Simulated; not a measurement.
# CaSb4: a trial structure relaxed, part 2 of 2

Aim: relax a trial structure of CaSb4 and see where it ends.

DFT PBE, scalar-relativistic, plane waves, PAW. The steps go on from the part before.

### 4 Relaxation on the finer mesh

The end of the coarse run is made exact in the group found at a tolerance of 0.06 Å and reduced to its primitive cell.

input.yaml

```yaml
crystal:
  lattice:
    - [-3.4544986295, 3.4544986295, 3.4544986295]
    - [3.4544986295, -3.4544986295, 3.4544986295]
    - [3.4544986295, 3.4544986295, -3.4544986295]
  atoms:
    - { symbol: Ca, position: [0.0, 0.0, 0.0] }
    - { symbol: Sb, position: [0.0, 0.0, 0.5] }
    - { symbol: Sb, position: [0.0, 0.5, 0.0] }
    - { symbol: Sb, position: [0.5, 0.0, 0.0] }
    - { symbol: Sb, position: [0.5, 0.5, 0.5] }
basis:
  ecutwfc: 420
kpoints:
  mp_grid: { grid: [8, 8, 8] }
hamiltonian:
  xc: pbe
scf:
  occupations: { method: gaussian, width: 0.1 }
output:
  forces: true
  stress: true
  eigenvalues: true
relax:
  adjacent_minimum: "off"
  f_tol: 0.01
  max_steps: 80
  cell: { stress_tol: 0.05 }
```

Launch:

```
> dft run input.yaml --threads 1 --pin off --max-ram 2048MiB --backend cpu --events-out ev --progress --plain --runs-dir out
```

Log (excerpt; [...] marks lines left out):

```text
Warning: RAYON_NUM_THREADS=1 ignored (pool sized by the plan → 1); use --threads N
[...]
Pseudopotentials: kind: paw
Pseudopotential: Ca, paw, valence charge 10, recommended cutoff 420 eV (normal), Ca.paw
Pseudopotential: Sb, paw, valence charge 15, recommended cutoff 420 eV (normal), Sb.paw
Functional definition: PBE
[...]
Crystal: 5 atoms, lattice volume = 164.898 Å³
Basis set: ecut = 420 eV, 3151 PW (Γ), exchange–correlation on 80×80×80 points (8 copies of the dense FFT grid, shifted against one another)
Bands: 42, of which v1, the nominal top of the filled ones, is band 35 counted from 1 (34 counted from 0)
Symmetry: 48 space group operations
Space group: Im-3m (ITA 229), of the structure as read, at distance tolerance 5.5e-5 Å
k-points: 29 of 512
[...]
SCF iter   1: F=—  HF=-27754.885540 eV  |F-HF|=—  |Δ(HF+E_count)|=         —  Δρ=2.24e-3  dr2=3.30e-2  ethr=1.77e-3  ⟨swp⟩=9.3  Hψ=5366  notcnv=0
[...]
  atom   5  Sb     0.00000000     0.00000000     0.00000000
[...]
--- Stress (GPa, compression-positive) ---
        0.035995      -0.000000       0.000000
       -0.000000       0.035995      -0.000000
        0.000000       0.000000       0.035995
  P = ⅓ Tr σ = 0.0360 GPa (0.360 kbar)
--- Band table (eV; the first three rows and the last of 29) ---
[...]
--- Relaxed structure (2 steps of the walk, 2 accepted, 1 SCFs on fresh bases) ---
  F+E_penalty+E_count = -27754.88112976 eV   max|allowed force component| = 4.247e-29 eV/Å   (the final SCF, on the basis selected at the relaxed cell)
  cell:  # Å, volume = 163.6170 Å³
    - [-3.4455311758077847, 3.4455311758077847, 3.4455311758077847]
    - [3.4455311758077847, -3.4455311758077847, 3.4455311758077847]
    - [3.4455311758077847, 3.4455311758077847, -3.4455311758077847]
  atoms:
    - { symbol: Ca, position: [6.2611389885717375e-37, 7.259291580952739e-38, 7.567811473143231e-37] }
    - { symbol: Sb, position: [0.0, 0.0, 0.5] }
    - { symbol: Sb, position: [0.0, 0.5, 0.0] }
    - { symbol: Sb, position: [0.5, 0.0, 0.0] }
    - { symbol: Sb, position: [0.5, 0.5, 0.5] }
```

Wall time 17 s (1 thread of Intel Xeon 6975P-C (Granite Rapids), shared host); peak memory 0.51 GiB.

Relaxation path:

```
step  energy from step 1 (eV/cell)  largest force component (eV/Å)  pressure (GPa)  volume (Å³)
   1                        0.0000                          0.0000           -0.26       164.90
   2                       -0.0011                          0.0000            0.04       163.62
   3                       -0.0009                          0.0000            0.04       163.62
```

Step 1 is the start. Step 3 repeats the geometry before it on a plane-wave basis chosen anew for that cell, so its energy need not be comparable with the rows above.

Lengths and angles in the start's conventional setting:

|  | before | after | change |
| --- | --- | --- | --- |
| a (Å) | 6.909 | 6.891 | -0.3 % |
| b (Å) | 6.909 | 6.891 | -0.3 % |
| c (Å) | 6.909 | 6.891 | -0.3 % |
| volume (Å³/atom) | 32.98 | 32.72 | -0.8 % |
| shortest distance (Å) | 2.992 | 2.984 | -0.3 % |
| space group (0.01 Å) | Im-3m | Im-3m | same |

Forces and stress were held to the start's 48 operations: a distortion of lower symmetry was not tested.

### 5 What came out

This closing draws on all 2 parts. Changes of volume or cell count from the first structure of part 1.

```
                              quantity                                                                      value
symmetry at the end (tolerance 0.05 Å)                                                space group Im-3m (No. 229)
                     conventional cell  a = 6.891 Å, b = 6.891 Å, c = 6.891 Å, α = 90.00°, β = 90.00°, γ = 90.00°
                                volume                                                              32.72 Å³/atom
              energy over the elements                                                              -0.01 eV/atom
                       gap on the mesh                                                               none (metal)
```

The space group Im-3m (No. 229) is kept, and the volume per atom grows by 10.9 % from the first guess. The formation energy of this structure is too near zero to say whether it is bound against the elements. No finished test with a distortion of lower symmetry is shown, so the end may be a saddle point. The runs treat Sb without spin-orbit coupling.
